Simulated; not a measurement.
# CH5FSSi: single points with varied inputs, part 2 of 2

Gaussian basis; the settings change from run to run. Earlier steps stand in the parts before.

**7. B97/STO-3G**

Set apart from the defaults: multiplicity 3, a grid of angular degree 11, the search for lower states set to full.

Contents of in.yaml:

```yaml
crystal:
  periodic: [false, false, false]
  atoms:
    - {symbol: F, position_ang: [-1.766538, 1.012311, 0.457175]}
    - {symbol: C, position_ang: [-0.437963, 1.353791, 0.520368]}
    - {symbol: S, position_ang: [0.586552, 0.034263, 1.195245]}
    - {symbol: Si, position_ang: [0.527093, -1.334281, -0.448220]}
    - {symbol: H, position_ang: [-0.107530, 1.620168, -0.485583]}
    - {symbol: H, position_ang: [-0.329239, 2.205773, 1.194222]}
    - {symbol: H, position_ang: [1.594383, -2.327644, -0.179056]}
    - {symbol: H, position_ang: [-0.781211, -2.022527, -0.566913]}
    - {symbol: H, position_ang: [0.802954, -0.588156, -1.704337]}
basis:
  gaussian: {orbitals: STO-3G, final_grid: {core_spheres: 5, valence_spheres: 4, degree: 11}}
magnetization: {spin_polarized: true, initial_magnetization: 2}
hamiltonian: {xc: {name: B97}}
scf: {lower_state_search: full}
output: {forces: true}
```

Started as:

```
> dft run in.yaml --threads 2 --pin off --events-out ev --progress --plain --max-ram 4352MiB
```

The log of the run (excerpt; [...] marks lines left out):

```text
Functional definition: B97
  name "B97"
  cite "Becke, J. Chem. Phys. 107, 8554 (1997) doi:10.1063/1.475007"
[...]
      + integral(e_c_pw_opposite_spin*poly(b97_u_opposite, cos0, cos1, cos2))
406 factors; integrals over basis functions are off by at most 3.2e-5 eV
[...]
mean field -22274.45291017 eV, -818.5710462823 hartree, gradient 4.2e-5 eV, S^2 2.002218; 11 other end points of the search recorded, 0 dependent functions left out
[...]
reference -22274.45293873 eV, -818.5710473319 hartree; 26, 24 occupied and 7, 9 virtual orbitals, 406 factors
Total energy: -22274.45293873 eV, -818.5710473319 hartree
Atom 0 at    -1.766538     1.012311     0.457175 Å, force    -2.235394    -0.619013    -0.072160 eV/Å
Atom 1 at    -0.437963     1.353791     0.520368 Å, force    -1.638261     1.605966    -2.181210 eV/Å
Atom 2 at     0.586552     0.034263     1.195245 Å, force     4.212323     1.265846    10.056091 eV/Å
Atom 3 at     0.527093    -1.334281    -0.448220 Å, force    -1.373405    -2.902044    -5.966158 eV/Å
Atom 4 at    -0.107530     1.620168    -0.485583 Å, force     0.440630     0.614853    -1.156694 eV/Å
Atom 5 at    -0.329239     2.205773     1.194222 Å, force     0.488588     1.148976     0.465704 eV/Å
Atom 6 at     1.594383    -2.327644    -0.179056 Å, force    -0.650542     0.497305    -0.282533 eV/Å
Atom 7 at    -0.781211    -2.022527    -0.566913 Å, force     0.601260    -0.528722    -0.626908 eV/Å
Atom 8 at     0.802954    -0.588156    -1.704337 Å, force     0.154801    -1.083167    -0.236132 eV/Å
Dipole moment:     0.102723     0.284991     0.203461 e Å
```

Wall time 4.3 s (2 threads of Arm Neoverse V1, shared host).

Largest force 10.976 eV/Å, dipole 1.75 D, ⟨S²⟩ 2.002.

**8. wB97M-V/6-31++G****

Set apart from the defaults: atoms shaken by 0.03 Å, the search for lower states set to light.

Contents of in.yaml:

```yaml
crystal:
  periodic: [false, false, false]
  atoms:
    - {symbol: F, position_ang: [-1.746297, 1.008250, 0.462018]}
    - {symbol: C, position_ang: [-0.449791, 1.360441, 0.518388]}
    - {symbol: S, position_ang: [0.573128, 0.039217, 1.155109]}
    - {symbol: Si, position_ang: [0.569162, -1.374721, -0.473869]}
    - {symbol: H, position_ang: [-0.132057, 1.582393, -0.437037]}
    - {symbol: H, position_ang: [-0.318692, 2.220768, 1.206288]}
    - {symbol: H, position_ang: [1.610392, -2.349503, -0.112168]}
    - {symbol: H, position_ang: [-0.766227, -2.034612, -0.568043]}
    - {symbol: H, position_ang: [0.839673, -0.609558, -1.728306]}
basis:
  gaussian: {orbitals: "6-31++G**"}
hamiltonian: {xc: {name: wB97M-V}}
scf: {lower_state_search: light}
output: {forces: true}
```

Launched as before.

The log of the run (excerpt; [...] marks lines left out):

```text
Functional definition: wB97M-V
  name "wB97M-V"
  cite "Mardirossian & Head-Gordon, J. Chem. Phys. 144, 214110 (2016) doi:10.1063/1.4952647"
  cite "Becke, J. Chem. Phys. 107, 8554 (1997) doi:10.1063/1.475007"
  cite "Vydrov & Van Voorhis, J. Chem. Phys. 133, 244103 (2010) doi:10.1063/1.3521275"
  # Of w^i u^j: cxij and so on, Table III.
[...]
  gx(w, u) = 1 - cx + cx01*u + cx10*w
  gss(w, u) = css00 + css04*u^4 + css10*w + css20*w^2 + css43*w^4*u^3
  gos(w, u) = cos00 + cos10*w + (cos20 + cos21*u)*w^2 + (cos60 + cos61*u)*w^6
[...]
      + integral(e_c_pw_mod_opposite_spin*gos(b97_w_opposite, b97_u_opposite)) + vv10(b, c)
988 factors; integrals over basis functions are off by at most 1.2e-3 eV
291 factors; integrals over basis functions are off by at most 1.7e-5 eV
[...]
Total energy: -22545.15948220 eV, -828.5193293130 hartree
Atom 0 at    -1.746297     1.008250     0.462018 Å, force    -1.787544    -0.316731    -0.020826 eV/Å
Atom 1 at    -0.449791     1.360441     0.518388 Å, force     0.819374     0.249893     2.203985 eV/Å
Atom 2 at     0.573128     0.039217     1.155109 Å, force     0.557445    -0.509361     0.537986 eV/Å
Atom 3 at     0.569162    -1.374721    -0.473869 Å, force    -0.565714     0.344221     0.009352 eV/Å
Atom 4 at    -0.132057     1.582393    -0.437037 Å, force     0.685639     0.850607    -2.309096 eV/Å
Atom 5 at    -0.318692     2.220768     1.206288 Å, force    -0.137565    -0.369666    -0.375363 eV/Å
Atom 6 at     1.610392    -2.349503    -0.112168 Å, force     0.101536    -0.047923    -0.096022 eV/Å
Atom 7 at    -0.766227    -2.034612    -0.568043 Å, force     0.282449     0.033036    -0.078552 eV/Å
Atom 8 at     0.839673    -0.609558    -1.728306 Å, force     0.044379    -0.234076     0.128535 eV/Å
Dipole moment:     0.213579     0.054632    -0.288674 e Å
```

Wall time 12 s (2 threads of Arm Neoverse V1, shared host).

Largest force 2.555 eV/Å, dipole 1.74 D.

**9. r2SCAN0/cc-pVTZ-DK**

Set apart from the defaults: unrestricted orbitals, a grid of angular degree 23, D3(BJ) with three-body dispersion.

Contents of in.yaml:

```yaml
crystal:
  periodic: [false, false, false]
  atoms:
    - {symbol: F, position_ang: [-1.766538, 1.012311, 0.457175]}
    - {symbol: C, position_ang: [-0.437963, 1.353791, 0.520368]}
    - {symbol: S, position_ang: [0.586552, 0.034263, 1.195245]}
    - {symbol: Si, position_ang: [0.527093, -1.334281, -0.448220]}
    - {symbol: H, position_ang: [-0.107530, 1.620168, -0.485583]}
    - {symbol: H, position_ang: [-0.329239, 2.205773, 1.194222]}
    - {symbol: H, position_ang: [1.594383, -2.327644, -0.179056]}
    - {symbol: H, position_ang: [-0.781211, -2.022527, -0.566913]}
    - {symbol: H, position_ang: [0.802954, -0.588156, -1.704337]}
basis:
  gaussian: {orbitals: cc-pVTZ-DK, final_grid: {core_spheres: 8, valence_spheres: 7, degree: 23}}
magnetization: {spin_polarized: true, initial_magnetization: 0}
hamiltonian: {xc: {name: r2SCAN0}, dispersion: d3bjatm}
output: {forces: true}
```

Launched as before.

The log of the run (excerpt; [...] marks lines left out):

```text
Functional definition: r2SCAN0
  name "r2SCAN0"
  cite "Bursch, Neugebauer, Ehlert & Grimme, J. Chem. Phys. 156, 134105 (2022) doi:10.1063/5.0086040"
  cite "Furness, Kaplan, Ning, Perdew & Sun, J. Phys. Chem. Lett. 11, 8208 (2020) doi:10.1021/acs.jpclett.0c02405"
  cite "Furness, Kaplan, Ning, Perdew & Sun, J. Phys. Chem. Lett. 11, 9248 (2020) doi:10.1021/acs.jpclett.0c03077"
  parent r2scan
[...]
1191 factors; their error is unknown
[...]
mean field -22595.69069925 eV, -830.3763172883 hartree, gradient 1.4e-5 eV, S^2 0.000000; 0 other end points of the search recorded, 0 dependent functions left out
[...]
reference -22595.69070968 eV, -830.3763176716 hartree; 25, 25 occupied and 173, 173 virtual orbitals, 1191 factors
Total energy: -22595.75242223 eV, -830.3785855660 hartree
Relativity: scalar
Atom 0 at    -1.766538     1.012311     0.457175 Å, force     0.237551     0.019848     0.011079 eV/Å
Atom 1 at    -0.437963     1.353791     0.520368 Å, force    -0.111527     0.228825    -0.088981 eV/Å
Atom 2 at     0.586552     0.034263     1.195245 Å, force    -0.004411    -0.019926     0.016454 eV/Å
Atom 3 at     0.527093    -1.334281    -0.448220 Å, force    -0.001317    -0.065017    -0.066238 eV/Å
Atom 4 at    -0.107530     1.620168    -0.485583 Å, force    -0.071370    -0.057671     0.186006 eV/Å
Atom 5 at    -0.329239     2.205773     1.194222 Å, force    -0.037058    -0.172525    -0.125097 eV/Å
Atom 6 at     1.594383    -2.327644    -0.179056 Å, force    -0.069932     0.062436    -0.021269 eV/Å
Atom 7 at    -0.781211    -2.022527    -0.566913 Å, force     0.076952     0.045813     0.009300 eV/Å
Atom 8 at     0.802954    -0.588156    -1.704337 Å, force    -0.018889    -0.041783     0.078746 eV/Å
Dipole moment:     0.182555     0.131000    -0.192068 e Å
```

It took 9 s on 2 threads of Arm Neoverse V1, shared host; peak memory 0.55 GiB.

Largest force 0.270 eV/Å, dipole 1.42 D, ⟨S²⟩ 0.000.

**10. RPA/def2-SVPD**

This run has correlated electrons set to all, high accuracy.

in.yaml: that of step 9 with these lines changed.

```diff
@@ -13,5 +13,5 @@
 basis:
-  gaussian: {orbitals: cc-pVTZ-DK, final_grid: {core_spheres: 8, valence_spheres: 7, degree: 23}}
-magnetization: {spin_polarized: true, initial_magnetization: 0}
-hamiltonian: {xc: {name: r2SCAN0}, dispersion: d3bjatm}
-output: {forces: true}
+  gaussian: {orbitals: def2-SVPD}
+hamiltonian: {xc: {name: PBE0}}
+correlation: {method: rpa, electrons: all}
+accuracy: high
```

Launched as before.

The log of the run:

```text
Functional definition: PBE0
  name "PBE0"
  cite "Adamo & Barone, J. Chem. Phys. 110, 6158 (1999) doi:10.1063/1.478522"
  cite "Perdew, Burke & Ernzerhof, Phys. Rev. Lett. 77, 3865 (1996) doi:10.1103/PhysRevLett.77.3865"
  parent pbe
  parameter a = 0.25
  parameter kappa = 0.804
  parameter beta = 0.06672455060314922
  exchange = (1 - a)*pbe_x(kappa = kappa, mu = beta*pi^2/3) + a*exact_x
  correlation = pbe_c(beta = beta)
2673 factors; integrals over basis functions are off by at most 3.8e-9 eV
mean field evaluation 1: about -22527.8233 eV, gradient 2.4e1 eV
mean field evaluation 2: about -22527.9737 eV, gradient 2.4e1 eV
mean field evaluation 4: about -22529.1472 eV, gradient 4.1e0 eV
mean field evaluation 8: about -22529.1813 eV, gradient 1.1e-1 eV
mean field evaluation 16: about -22529.1813 eV, gradient 1.4e-5 eV
mean field -22529.18131977 eV, -827.9321426739 hartree, gradient 1.6e-8 eV, S^2 0.000000; 0 other end points of the search recorded, 0 dependent functions left out
reference -22486.16992801 eV, -826.3515031811 hartree; 25, 25 occupied and 109, 109 virtual orbitals, 2673 factors
Total energy: -22511.38551646 eV, -827.2781589648 hartree
```

Run time: 22 s. Hardware: 2 threads of Arm Neoverse V1, shared host; peak memory 0.78 GiB.

**11. All runs side by side**

| level | charge | multiplicity | geometry | functions | energy (eV) | time |
| --- | --- | --- | --- | --- | --- | --- |
| r2SCANh/pcseg-2 | 1 | 2 | relaxed | 198 | -22537.722 | 19 s |
| CCSD/def2-mTZVPP | 0 | 1 | relaxed | 122 | -22514.970 | 6 s |
| PBE/6-31G* | 0 | 1 | relaxed | 78 | -22534.331 | 1.2 s |
| r2SCANh/def2-mTZVP | 0 | 1 | shaken | 97 | -22546.018 | 13 s |
| wB97M-V/ANO-RCC-VTZP | 0 | 1 | relaxed, point charge | 198 | -22597.327 | 23 s |
| B97/STO-3G | 0 | 3 | relaxed | 33 | -22274.453 | 4.3 s |
| wB97M-V/6-31++G** | 0 | 1 | shaken | 114 | -22545.159 | 12 s |
| r2SCAN0/cc-pVTZ-DK | 0 | 1 | relaxed | 198 | -22595.752 | 9 s |
| RPA/def2-SVPD | 0 | 1 | relaxed | 134 | -22511.386 | 22 s |

**12. Outcome**

The summary covers parts 1 to 2.

| quantity | value |
| --- | --- |
| runs | 9 |
| quickest | PBE/6-31G*, 1.2 s |
| slowest | wB97M-V/ANO-RCC-VTZP, 23 s |
| spread of total energies, same state and geometry | 84.4 eV |
| dipole, same state and geometry | 1.40 to 1.42 D |

Run time spans a factor of 18, from PBE/6-31G* to wB97M-V/ANO-RCC-VTZP. The jobs differ in tasks and options as well as level. Total energies at one charge and spin differ by 84 eV between levels, so only differences within one level mean anything. Some of these runs are scalar-relativistic and others not, which shifts the totals of all-electron atoms past neon by eV; core potentials, where a basis has them, take the core out of the total altogether. At the PBE0-D4/def2-TZVP geometry and in the same state, runs without warnings or point charges leave forces up to 0.73 eV/Å (PBE/6-31G*), against 4.5 eV/Å where the atoms were moved.
